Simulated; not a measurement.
Crystal: Cu3O2.

```
CELL_PARAMETERS angstrom
-2.02298 2.02298 3.67362
2.02298 -2.02298 3.67362
2.02298 2.02298 -3.67362
ATOMIC_POSITIONS crystal
Cu 0.00000 0.00000 0.00000
Cu 0.75000 0.25000 0.50000
Cu 0.25000 0.75000 0.50000
O 0.50000 0.00000 0.50000
O 0.00000 0.50000 0.50000
```

The cell comes from a database or a generator and needn't be the stable form of this composition.

| Item | Value |
| --- | --- |
| Program | unnamed code |
| Task | relaxation of cell and atoms |
| Functional | RPBE |
| Potentials or basis | built-in PAW |
| Cutoff | 420 eV (not typed: the program's choice for these potentials) |
| k mesh | 9 × 9 × 9 |
| Occupations | fermi-dirac, width 0.05 eV |
| Spin | no spin polarisation |

At the start: volume 12.03 Å³/atom.

Where does the relaxation end?

It ends after 7 steps and the volume is 12.69 Å³/atom (+5.5 %); space group I4/mmm (No. 139, to 0.05 Å).

The path:
```
step  energy change (eV)  largest force (eV/Å)  volume (Å³)
   1              0.0000                0.0000        60.14
   2             -0.0277                0.0000        61.42
   3             -0.0377                0.0000        63.02
   4             -0.0374                0.0000        63.23
   5             -0.0484                0.0000        63.23
   6             -0.0480                0.0000        63.44
   7             -0.0486                0.0000        63.44
```

Final structure:
```
Cu O
1.0
    -2.07123    2.07123    3.69711
     2.07123   -2.07123    3.69711
     2.07123    2.07123   -3.69711
Cu O
3 2
Direct
  0.00000 0.00000 0.00000
  0.75000 0.25000 0.50000
  0.25000 0.75000 0.50000
  0.50000 0.00000 0.50000
  0.00000 0.50000 0.50000
```

Caveat: the plane-wave basis is chosen anew once the cell has moved, so the energies of steps on either side of that aren't comparable; the pressure holds a Pulay correction of +0.4 GPa for the finite cutoff; an odd number of electrons without spin polarisation forces a metal; a magnetic or distorted state may lie lower; the run has no spin polarisation; the PAW data sets come from PBE, with cores solved anew for the run's functional, which leaves a small shift of forces and pressure.

Timing: the RPBE cell relaxation behind this (5 atoms in its input) took 48 s of wall time on 2 threads of Arm Neoverse V1, with a peak memory of 0.46 GiB. The command was `dft run input.yaml --threads 2 --pin off --max-ram 5632MiB --backend cpu --events-out ev --progress --plain --runs-dir out`. The host was shared, and the program was a development build.
